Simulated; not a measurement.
**CH₄AlNO: reading failed and doubtful runs**

3 inputs were typed for CH₄AlNO. Each is run as it stands; the log then has to tell whether the result can be used.

The runs use an electronic-structure code, Gaussian basis; the settings change from run to run.

## Step 1: The relaxed structure

An earlier PBE0-D4 in a triple-zeta def2 set relaxation fixed the geometry.

SMILES `N=C[O][AlH2]`, 8 atoms, charge 0, spin multiplicity 1.

Atoms are counted from 1 here; the program's logs count them from 0.

Bond lengths: N1–C2 1.258 Å, N1–H5 1.021 Å, C2–O3 1.340 Å, C2–H6 1.091 Å, O3–Al4 1.708 Å, Al4–H7 1.572 Å, Al4–H8 1.578 Å. Angles: C2–N1–H5 111.9°, N1–C2–O3 128.6°, N1–C2–H6 119.2°, O3–C2–H6 112.1°, C2–O3–Al4 137.3°, O3–Al4–H7 114.8°, O3–Al4–H8 118.5°, H7–Al4–H8 126.7°.

## Step 2: Attempt 1

The input, in.yaml:

```yaml
crystal:
  periodic: [false, false, false]
  atoms:
    - {symbol: N, position_ang: [-0.056299, 1.926474, -0.067371]}
    - {symbol: C, position_ang: [0.634509, 1.038817, 0.496689]}
    - {symbol: O, position_ang: [0.362876, -0.264994, 0.642708]}
    - {symbol: Al, position_ang: [-0.320134, -1.518397, -0.295912]}
    - {symbol: H, position_ang: [-0.920211, 1.546213, -0.455704]}
    - {symbol: H, position_ang: [1.580984, 1.316755, 0.963815]}
    - {symbol: H, position_ang: [-0.496185, -2.886468, 0.458653]}
    - {symbol: H, position_ang: [-0.693440, -1.215600, -1.798679]}
basis:
  gaussian: {orbitals: STO-3G}
total_charge: 1
magnetization: {spin_polarized: true, initial_magnetization: 1}
hamiltonian: {xc: {name: B2PLYP}, dispersion: rvv10}
output: {forces: true}
```

On the command line:

```sh
$ dft run in.yaml --threads 2 --pin off --events-out ev --progress --plain --max-ram 4352MiB
```

Standard output:

```text
Error: invalid value for `hamiltonian.dispersion`: this functional's text states its nonlocal part
```

Run time: 0.05 s. Hardware: 2 threads of Arm Neoverse V1, shared host.

What is wrong: Refused before any calculation. The dispersion term doesn't go with the functional. It also asks for charge 1 and multiplicity 2, another species or state than the molecule above. To mend it, leave the dispersion key out, or pick one that has parameters for this functional, and set charge and spin to those of the species named.

## Step 3: Attempt 2

The input, in.yaml:

```yaml
crystal:
  periodic: [false, false, false]
  atoms:
    - {symbol: N, position_ang: [-0.056299, 1.926474, -0.067371]}
    - {symbol: C, position_ang: [0.634509, 1.038817, 0.496689]}
    - {symbol: O, position_ang: [0.362876, -0.264994, 0.642708]}
    - {symbol: Al, position_ang: [-0.870211, 1.846213, -0.405704]}
    - {symbol: H, position_ang: [-0.920211, 1.546213, -0.455704]}
    - {symbol: H, position_ang: [1.580984, 1.316755, 0.963815]}
    - {symbol: H, position_ang: [-0.496185, -2.886468, 0.458653]}
    - {symbol: H, position_ang: [-0.693440, -1.215600, -1.798679]}
basis:
  gaussian: {orbitals: aug-cc-pVTZ}
hamiltonian: {xc: {name: CAM-B3LYP}}
output: {forces: true}
```

Same command.

Standard output, cut to the lines that bear on the results:

```text
Functional definition: CAM-B3LYP
  name "CAM-B3LYP"
  cite "Yanai, Tew & Handy, Chem. Phys. Lett. 393, 51 (2004) doi:10.1016/j.cplett.2004.06.011"
  cite "Iikura, Tsuneda, Yanai & Hirao, J. Chem. Phys. 115, 3540 (2001) doi:10.1063/1.1383587"
  cite "Becke, Phys. Rev. A 38, 3098 (1988) doi:10.1103/PhysRevA.38.3098"
  cite "Lee, Yang & Parr, Phys. Rev. B 37, 785 (1988) doi:10.1103/PhysRevB.37.785"
  cite "Vosko, Wilk & Nusair, Can. J. Phys. 58, 1200 (1980) doi:10.1139/p80-159"
[...]
  # Exact exchange under (alpha + beta erf(omega r))/r, Becke's under what is left of 1/r.
[...]
1232 factors; their error is unknown
485 factors; integrals over basis functions are off by at most 4.0e-5 eV
[...]
a density is far from that of the atoms, so the factors are made again for it
1639 factors; integrals over basis functions are off by at most 8.7e-4 eV
[...]
reference -11027.81097112 eV, -405.2645782698 hartree; 19, 19 occupied and 261, 261 virtual orbitals, 1639 factors
Total energy: -11027.81097112 eV, -405.2645782698 hartree
Atom 0 at    -0.056299     1.926474    -0.067371 Å, force   221.523909    18.451487    92.045222 eV/Å
Atom 1 at     0.634509     1.038817     0.496689 Å, force     9.272087    -7.794524     6.374593 eV/Å
Atom 2 at     0.362876    -0.264994     0.642708 Å, force     0.071962     7.417535    -1.651618 eV/Å
Atom 3 at    -0.870211     1.846213    -0.405704 Å, force   -72.133034   909.517943    58.859702 eV/Å
Atom 4 at    -0.920211     1.546213    -0.455704 Å, force  -159.343929  -927.324910  -156.402292 eV/Å
Atom 5 at     1.580984     1.316755     0.963815 Å, force     0.750609    -0.334794     0.946505 eV/Å
Atom 6 at    -0.496185    -2.886468     0.458653 Å, force    -0.099947     0.783832    -1.134029 eV/Å
Atom 7 at    -0.693440    -1.215600    -1.798679 Å, force    -0.041656    -0.716569     0.961917 eV/Å
Dipole moment:     0.150450     0.964061     0.100943 e Å
```

It took 26 s on 2 threads of Arm Neoverse V1, shared host; peak memory 1.2 GiB.

What is wrong: It ended without an error, which proves nothing about the input. One atom was put on top of another. The shortest distance is 0.31 Å (Al4–H5), against 1.02 Å in the relaxed molecule. Its energy is no property of the relaxed molecule. To mend it, restore the atom's position.

## Step 4: Attempt 3

The input, in.yaml:

```yaml
crystal:
  periodic: [false, false, false]
  atoms:
    - {symbol: N, position_ang: [-0.001428, 2.030200, -0.008812]}
    - {symbol: C, position_ang: [0.503334, 1.108461, 0.540077]}
    - {symbol: O, position_ang: [-0.358341, -1.542867, -0.211456]}
    - {symbol: Al, position_ang: [-0.408341, -1.592867, -0.211456]}
    - {symbol: H, position_ang: [-0.856483, 1.682320, -0.476093]}
    - {symbol: H, position_ang: [1.552512, 1.414870, 1.176554]}
    - {symbol: H, position_ang: [-0.376395, -2.919277, 0.588426]}
    - {symbol: H, position_ang: [-0.626717, -1.305042, -1.914363]}
basis:
  gaussian: {orbitals: cc-pVTZ-DK, fitting: {mean_field: cc-pVTZ-jkfit}}
hamiltonian: {xc: {name: BLYP}}
```

The command is unchanged.

Standard output:

```text
Functional definition: BLYP
  name "BLYP"
  cite "Becke, Phys. Rev. A 38, 3098 (1988) doi:10.1103/PhysRevA.38.3098"
  cite "Lee, Yang & Parr, Phys. Rev. B 37, 785 (1988) doi:10.1103/PhysRevB.37.785"
  parameter beta = 0.0042
  parameter a = 0.04918
  parameter b = 0.132
  parameter c = 0.2533
  parameter d = 0.349
  exchange = b88_x(beta = beta)
  correlation = lyp_c(a = a, b = b, c = c, d = d)
478 factors; integrals over basis functions are off by at most 7.5e-1 eV
mean field evaluation 1: about 2559.0988 eV, gradient 1.3e2 eV
mean field evaluation 2: about 3132.1495 eV, gradient 3.8e2 eV
mean field evaluation 4: about 2636.1365 eV, gradient 2.0e2 eV
mean field evaluation 8: about 2543.2367 eV, gradient 2.8e0 eV
mean field evaluation 16: about 2547.2244 eV, gradient 1.9e1 eV
mean field evaluation 32: about 2544.7088 eV, gradient 9.9e0 eV
mean field 2543.23473111 eV, 93.4621525017 hartree, gradient 2.6e-5 eV, S^2 0.000000; 3 other end points of the search recorded, 0 dependent functions left out
reference 2543.23436877 eV, 93.4621391862 hartree; 19, 19 occupied and 161, 161 virtual orbitals, 478 factors
Total energy: 2543.23436877 eV, 93.4621391862 hartree
Relativity: scalar
```

Wall time 23 s (2 threads of Arm Neoverse V1, shared host).

Diagnosis: The run converged, but a converged run isn't a right one. One atom was put on top of another. The shortest distance is 0.07 Å (O3–Al4), against 1.02 Å in the relaxed molecule. Its coordinates are also moved off the relaxed structure. Its energy is no property of the relaxed molecule. Cure: restore the atom's position.

## Step 5: Summary

```
attempt                  level      ended                                               cause    time
      1          B2PLYP/STO-3G    refused  the dispersion term doesn't go with the functional  0.05 s
      2  CAM-B3LYP/aug-cc-pVTZ  converged                  one atom was put on top of another    26 s
      3        BLYP/cc-pVTZ-DK  converged                  one atom was put on top of another    23 s
```

In words: 1 refused, 2 converged. A refusal costs next to no computing time. The dangerous case is the input that converges on a wrong geometry, charge, spin, basis or grid: often only a look at the input shows it.
